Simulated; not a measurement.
**Mg: stress in a strained cell**

Mg is deformed so: equal xy, yz and zx engineering shear strains of +3 %. What stress and forces result, by LAPW, PAW and all-electron datasets made for the crystal?

Program: an electronic-structure code. Level of theory: DFT PBE, scalar-relativistic. These are calculated values, not measurements.

### 1 Starting point

Symmetry: Im-3m, No. 229, cubic system. Conventional cell: a = 2.953 Å, b = 2.953 Å, c = 2.953 Å, α = 90.00°, β = 90.00°, γ = 90.00°. Mg (site symmetry m-3m) is surrounded by 8 Mg at 2.56 Å.

Structure file:

```cif
data_structure
_symmetry_space_group_name_H-M 'Im-3m'
_symmetry_Int_Tables_number 229
_cell_length_a 2.9530
_cell_length_b 2.9530
_cell_length_c 2.9530
_cell_angle_alpha 90.000
_cell_angle_beta 90.000
_cell_angle_gamma 90.000
_cell_volume 25.75
loop_
_atom_site_label
_atom_site_type_symbol
_atom_site_symmetry_multiplicity
_atom_site_Wyckoff_symbol
_atom_site_fract_x
_atom_site_fract_y
_atom_site_fract_z
_atom_site_occupancy
Mg1 Mg 2 a 0.00000 0.00000 0.00000 1
```

The file gives the conventional cell by its symmetry; the runs use the cell typed in the input.

### 2 After the deformation

Space group Im-3m before, R-3m after.

### 3 LAPW, all electrons

File input.yaml:

```yaml
crystal:
  lattice:
    - [-1.432205, 1.4765, 1.4765]
    - [1.4765, -1.432205, 1.4765]
    - [1.4765, 1.4765, -1.432205]
  atoms:
    - { symbol: Mg, position: [0.0, 0.0, 0.0] }
kpoints:
  mp_grid: { grid: [16, 16, 16] }
  band_path:
    path:
      - [0.0, 0.0, 0.0]
      - [0.0, 0.0, 0.5]
      - [-0.5, 0.5, 0.5]
      - [-0.7422118581, 0.2577881419, 0.2577881419]
      - [0.2577881419, 0.2577881419, 0.2577881419]
      - [0.0, 0.0, 0.0]
      - [-0.5, 0.0, 0.5]
    npoints: 5
scf:
  occupations: { method: fermi_dirac, width: 0.05 }
hamiltonian:
  xc: pbe
  pseudopotentials: { kind: all_electron, lapw: { basis_error: 0.00025 } }
output:
  forces: true
  stress: true
  eigenvalues: true
```

On the command line:

```
dft run input.yaml --threads 1 --pin off --max-ram 3072MiB --backend cpu --events-out ev --progress --plain --runs-dir out
```

The program printed, shortened:

```text
LAPW: plane waves up to 8.003 Å⁻¹, error target 2.5e-4 eV per atom; small_component_spin mean_spin; Mg in spheres of 1.266 Å, 10 of its electrons in bands, Dirac shells []
[...]
Pseudopotentials: kind: all_electron
Pseudopotential: Mg, LAPW, valence charge 10, Koelling and Harmon's equation, gaussian nucleus
Functional definition: PBE
[...]
Crystal: 1 atoms, lattice volume = 12.867 Å³
Basis set: ecut = 244.0120720567948 eV, 111 PW (Γ), exchange–correlation at level 2
Bands: 9, of which v1, the nominal top of the filled ones, is band 5 counted from 1 (4 counted from 0)
Symmetry: 12 space group operations
Space group: R-3m (ITA 166), of the structure as read, at distance tolerance 2.3e-5 Å
k-points: 417 of 4096
[...]
SCF iter   1: F=—  HF=-5450.138750 eV  |F-HF|=—  |Δ(HF+E_count)|=         —  Δρ=1.53e-2  dr2=1.94e-2  ethr=1.94e-4  ⟨swp⟩=3.3  Hψ=29853  notcnv=0
[...]
SCF iter   5: F=-5450.124090 eV  HF=-5450.124090 eV  |F-HF|=4.67e-9  |Δ(HF+E_count)|=   2.65e-7  Δρ=3.25e-6  dr2=7.67e-10  ethr=1.41e-9  ⟨swp⟩=2.0  Hψ=9348  notcnv=0
[...]
NSCF: frozen V_eff on 31 k-points
SCF converged after 5 iterations
Free energy (F): -5450.124090 eV
[...]
E sigma→0 (E₀):  -5450.122942 eV
Entropy (-TS):   -0.002296 eV (-2.296 meV/atom)
Fermi energy:    11.478601 eV
[...]
--- Forces (eV/Å), atoms counted from 1 ---
  atom   1  Mg     0.00000000     0.00000000     0.00000000
[...]
--- Stress (GPa, compression-positive) ---
       62.848952      -3.571738      -3.571738
       -3.571738      62.848952      -3.571738
       -3.571738      -3.571738      62.848952
  P = ⅓ Tr σ = 62.8490 GPa (628.490 kbar)
--- Band table (eV; the first three rows and the last of 417) ---
  k-point 0: bands = ["-64.1587", "-30.7737", "-30.7670", "-30.7670", "1.6290", "28.4795", "28.4795", "29.3429", "31.9528"]
[...]
```

Run time: 12 s. Hardware: 1 thread of Arm Neoverse V2, shared host; peak memory 0.38 GiB.

In short: pressure 62.85 GPa; no gap.

### 4 Frozen-core PAW

File input.yaml:

```yaml
crystal:
  lattice:
    - [-1.432205, 1.4765, 1.4765]
    - [1.4765, -1.432205, 1.4765]
    - [1.4765, 1.4765, -1.432205]
  atoms:
    - { symbol: Mg, position: [0.0, 0.0, 0.0] }
kpoints:
  mp_grid: { grid: [16, 16, 16] }
scf:
  occupations: { method: fermi_dirac, width: 0.05 }
hamiltonian:
  xc: pbe
  pseudopotentials: { kind: paw }
output:
  forces: true
  stress: true
  eigenvalues: true
  efg: { contact_densities: true }
  write_density: true
  write_potential: true
  elf: true
  volumetric_format: npy
```

On the command line:

```
dft run input.yaml --threads 1 --pin off --max-ram 3072MiB --backend cpu --events-out ev --progress --plain --runs-dir out
```

The program printed:

```text
Engine: dft
Pseudopotentials: kind: paw
Pseudopotential: Mg, paw, valence charge 10, recommended cutoff 420 eV (normal)
[... 1 set-up line as earlier in the session ...]
  parameter kappa = 0.804
  parameter beta = 0.06672455060314922
  exchange = pbe_x(kappa = kappa, mu = beta*pi^2/3)
  correlation = pbe_c(beta = beta)
Crystal: 1 atoms, lattice volume = 12.867 Å³
Basis set: ecut = 420 eV, 243 PW (Γ), exchange–correlation on 36×36×36 points (8 copies of the dense FFT grid, shifted against one another)
Bands: 9, of which v1, the nominal top of the filled ones, is band 5 counted from 1 (4 counted from 0)
[... 2 set-up lines as earlier in the session ...]
k-points: 417 of 4096
Non-local potential: Mg, projectors of the file, l = 0: 3, l = 1: 2, l = 2: 1
PAW form: soft (Blöchl's): semilocal exchange-correlation on the pseudo side does not see the compensation charge
PAW one-centre angular grid: Mg, 110 points (default); XC on 64 Gauss nodes
Initial density: superposition of atomic densities (neutral atoms: chi_scale 0, normalization atom), corrected by the library's trained network
Initial wavefunctions: pseudopotential atomic-orbital guess
Functional: x = pbe(κ = 0.804, μ = 0.2195149727645171), c = pbe(β = 0.06672455060314922)
SCF iter   1: F=—  HF=-1922.536294 eV  |F-HF|=—  |Δ(HF+E_count)|=         —  Δρ=1.43e-3  dr2=2.33e-4  ethr=1.77e-3  ⟨swp⟩=5.2  Hψ=25957  notcnv=0
preconditioner: auto → none  [metal: Δε(μ)=0.010 eV  Ē_g=14.292 eV  σ=0.050 eV  W_gap=0.05  n_scr=0 (ndim 8)  ℏωp=14.6 eV  f_vac=0.000  D(μ)=0.28/eV (n_scr^D=0)]
SCF iter   2: F=—  HF=-1922.536280 eV  |F-HF|=—  |Δ(HF+E_count)|=   1.39e-5  Δρ=6.21e-4  dr2=4.26e-5  ethr=2.33e-6  ⟨swp⟩=2.5  Hψ=8759  notcnv=0
SCF iter   3: F=—  HF=-1922.536273 eV  |F-HF|=—  |Δ(HF+E_count)|=   7.28e-6  Δρ=1.30e-4  dr2=1.13e-6  ethr=4.26e-7  ⟨swp⟩=2.0  Hψ=4159  notcnv=0
iter 4 did not close the SCF: its close was put off for the readings that it lacked (scf_convergence_deferred on its scf_iter line)
SCF iter   4: F=-1922.536272 eV  HF=-1922.536272 eV  |F-HF|=4.03e-8  |Δ(HF+E_count)|=   7.52e-7  Δρ=2.32e-5  dr2=1.96e-8  ethr=1.13e-8  ⟨swp⟩=2.0  Hψ=5451  notcnv=0
iter 5 did not close the SCF: its close was put off for the readings that it lacked (scf_convergence_deferred on its scf_iter line)
SCF iter   5: F=-1922.536272 eV  HF=-1922.536272 eV  |F-HF|=1.02e-8  |Δ(HF+E_count)|=   9.92e-9  Δρ=1.02e-5  dr2=4.14e-9  ethr=1.96e-10  ⟨swp⟩=2.0  Hψ=5843  notcnv=0
SCF iter   6: F=-1922.536272 eV  HF=-1922.536272 eV  |F-HF|=8.92e-10  |Δ(HF+E_count)|=   5.98e-9  Δρ=3.02e-6  dr2=3.57e-10  ethr=4.14e-11  ⟨swp⟩=4.9  Hψ=17635  notcnv=0
SCF 1 converged in 6 iterations: F = -1922.536272 eV  dr2 = 3.57e-10
SCF converged after 6 iterations
Free energy (F): -1922.536272 eV
Harris-Foulkes:  -1922.536272 eV  (|F-HF|=8.92e-10)
Internal energy: -1922.533974 eV  (E = F + TS)
E sigma→0 (E₀):  -1922.535123 eV
Entropy (-TS):   -0.002298 eV (-2.298 meV/atom)
Fermi energy:    11.949931 eV
--- Per-component energies (eV) ---
  E_band       = -293.341167
  E_kinetic    = 79.991093
  E_local      = -1374.029299  (includes V_loc(G=0)·N_el)
  E_nonlocal   = 96.105105
  E_hartree    = 484.159641
  E_xc         = -31.220091
  E_vxc        = -40.420033  (∫ρ·V_xc dr)
  E_paw        = -290.275202  (= ΣΔE_a)
  E_vpaw       = -23.308082  (= ΣTr[D̂ρ^β])
  E_aug_tail   = -0.000003  (compensation charges beyond the density's cutoff)
  E_ewald      = -887.265218
  E_smearing   = -0.002298  (= −TS)
  E_closure    = -0.000000  (closes the sum)
  Σ components = -1922.536272   (vs F -1922.536272, Δ=0.00e0)
--- Forces (eV/Å), atoms counted from 1 ---
  atom   1  Mg    -0.00000000     0.00000000     0.00000000
  max |Σ_I F_I| component: 8.22e-33 eV/Å
--- Stress (GPa, compression-positive) ---
       62.914577      -3.570907      -3.570907
       -3.570907      62.914577      -3.570907
       -3.570907      -3.570907      62.914577
  P = ⅓ Tr σ = 62.9146 GPa (629.146 kbar)
--- PAW observables at the nuclei: V_zz in 10²¹ V/m², potentials from the cell's mean, atoms counted from 1 ---
  atom   1  Mg V_zz =    -0.003941   η = 0.0000   by run symmetry: allowed
            electrostatic potential = -1105.827919 V   contact ρ = 7802.719419 e/Å³
--- Band table (eV; the first three rows and the last of 417) ---
  k-point 0: bands = ["-63.6573", "-30.2641", "-30.2580", "-30.2580", "2.0995", "28.9505", "28.9505", "29.8150", "32.4252"]
  k-point 1: bands = ["-63.6557", "-30.2723", "-30.2625", "-30.2581", "2.2332", "27.5037", "28.3165", "29.5067", "31.5719"]
  k-point 2: bands = ["-63.6511", "-30.3000", "-30.2708", "-30.2584", "2.6320", "24.7170", "27.1128", "29.0827", "30.3305"]
  k-point 416: bands = ["-63.5773", "-30.4598", "-30.4598", "-30.4096", "15.8686", "15.8686", "18.0427", "18.0427", "18.2084"]
```

Run time: 3.7 s. Hardware: 1 thread of Arm Neoverse V2, shared host; peak memory 0.32 GiB.

In short: pressure 62.91 GPa; no gap.

The fields are shown in the conventional cell of this run's space group, carried over from its grid by interpolation.

Density in a lattice plane of the grid's cell (edges 4.11 and 2.63 Å, at 0.000 of the third edge), which holds Mg.

Ten even steps from '0' (0.18 e/Å³) to '9' (31.41 e/Å³):
```
752000000000000000000025
210000000000000000000001
000000000000000000000000
000000000000000000000000
000000000000000000000000
000000000000000000000000
000000000000000000000000
000000000000000000000000
000000000000000000000000
210000000000000000000001
752000000000000000000025
974100000000000000000147
```
Columns run along the first of these edges and rows up along the second, over one cell in 24 and 12 even steps from the bottom left corner. Atoms in the plane (fractional): Mg at (0.00, 0.00).

ELF in the same plane.

Values, 8 rows by 12 columns:
```
0.35 0.41 0.14 0.26 0.61 0.61 0.58 0.61 0.61 0.26 0.14 0.41
0.26 0.16 0.12 0.45 0.61 0.52 0.45 0.52 0.61 0.45 0.12 0.16
0.12 0.18 0.42 0.62 0.61 0.47 0.38 0.47 0.61 0.62 0.42 0.18
0.42 0.49 0.61 0.66 0.61 0.47 0.36 0.47 0.61 0.66 0.61 0.49
0.12 0.18 0.42 0.62 0.61 0.47 0.38 0.47 0.61 0.62 0.42 0.18
0.26 0.16 0.12 0.45 0.61 0.52 0.45 0.52 0.61 0.45 0.12 0.16
0.35 0.41 0.14 0.26 0.61 0.61 0.58 0.61 0.61 0.26 0.14 0.41
0.19 0.37 0.22 0.19 0.60 0.65 0.63 0.65 0.60 0.19 0.22 0.37
```
Columns run along the first of these edges and rows up along the second, over one cell in 12 and 8 even steps from the bottom left corner. Atoms in the plane (fractional): Mg at (0.00, 0.00).

Both are smooth fields of the valence electrons: close to the nuclei they are not physical.

Outside the cores ELF peaks at 0.66 between the atoms, 1.6 Å from Mg.

### 5 Datasets made for this crystal

Changes to input.yaml since step 4:

```diff
@@ -13,3 +13,3 @@
   xc: pbe
-  pseudopotentials: { kind: paw }
+  pseudopotentials: { kind: all_electron, datasets: crystal }
 output:
@@ -19,5 +19 @@
   efg: { contact_densities: true }
-  write_density: true
-  write_potential: true
-  elf: true
-  volumetric_format: npy
```

On the command line:

```
dft run input.yaml --threads 1 --pin off --max-ram 3072MiB --backend cpu --events-out ev --progress --plain --runs-dir out
```

The program printed, shortened:

```text
[...]
[... 1 set-up line as earlier in the session ...]
Pseudopotential: Mg, paw, valence charge 10, recommended cutoff 160 eV (normal), Koelling and Harmon's equation, gaussian nucleus
[... 1 set-up line as earlier in the session ...]
[...]
Crystal: 1 atoms, lattice volume = 12.867 Å³
Basis set: ecut = 160 eV, 55 PW (Γ), exchange–correlation on 24×24×24 points (8 copies of the dense FFT grid, shifted against one another)
Bands: 5, of which v1, the nominal top of the filled ones, is band 1 counted from 1 (0 counted from 0)
[... 2 set-up lines as earlier in the session ...]
k-points: 417 of 4096
[...]
SCF iter   1: F=—  HF=-5450.134104 eV  |F-HF|=—  |Δ(HF+E_count)|=         —  Δρ=2.09e-2  dr2=5.49e-2  ethr=2.67e-3  ⟨swp⟩=3.1  Hψ=13142  notcnv=0
[...]
Fermi energy:    11.478622 eV
[...]
  The terms above E_closure are by the made datasets' own strengths, without shells solved beside the bands.
--- Forces (eV/Å), atoms counted from 1 ---
  atom   1  Mg     0.00000000     0.00000000     0.00000000
[...]
--- Stress (GPa, compression-positive) ---
       62.849930      -3.571626      -3.571626
       -3.571626      62.849930      -3.571626
       -3.571626      -3.571626      62.849930
  P = ⅓ Tr σ = 62.8499 GPa (628.499 kbar)
  It holds what live shells' own plane waves past their cutoff add
--- PAW observables at the nuclei: V_zz in 10²¹ V/m², potentials from the cell's mean, atoms counted from 1 ---
  atom   1  Mg V_zz =    +0.012328   η = 0.0000   by run symmetry: allowed
            electrostatic potential = -1105.641459 V   contact ρ = 7807.015100 e/Å³
--- Band table (eV; the first three rows and the last of 417) ---
  k-point 0: bands = ["1.6290", "28.4800", "28.4800"]
[...]
```

It took 4 s on 1 thread of Arm Neoverse V2, shared host; peak memory 0.29 GiB.

In short: pressure 62.85 GPa; no gap.

### 6 Stress and forces compared

Stress (GPa, compression positive):

| method | xx | yy | zz | yz | xz | xy |
| --- | --- | --- | --- | --- | --- | --- |
| LAPW | 62.85 | 62.85 | 62.85 | -3.57 | -3.57 | -3.57 |
| PAW | 62.91 | 62.91 | 62.91 | -3.57 | -3.57 | -3.57 |
| crystal datasets | 62.85 | 62.85 | 62.85 | -3.57 | -3.57 | -3.57 |

```
          method  pressure (GPa)  Vzz Mg (10²¹ V/m²)  SCF cycles, all passes
            LAPW           62.85                   –                       5
             PAW           62.91                0.00                       6
crystal datasets           62.85                0.01                       5
```

### 7 Results

| quantity | value |
| --- | --- |
| pressure | LAPW 62.85, PAW 62.91, crystal datasets 62.85 GPa |
| largest shear or deviatoric stress (LAPW) | 3.57 GPa |

**Reading.** The largest part of the stress beyond the pressure is 3.57 GPa in size. No run of the undeformed cell stands beside it, so the pressure holds what the given cell had before the change. PAW: stress within 0.07 GPa of LAPW. Crystal datasets: stress within 0.01 GPa of LAPW.
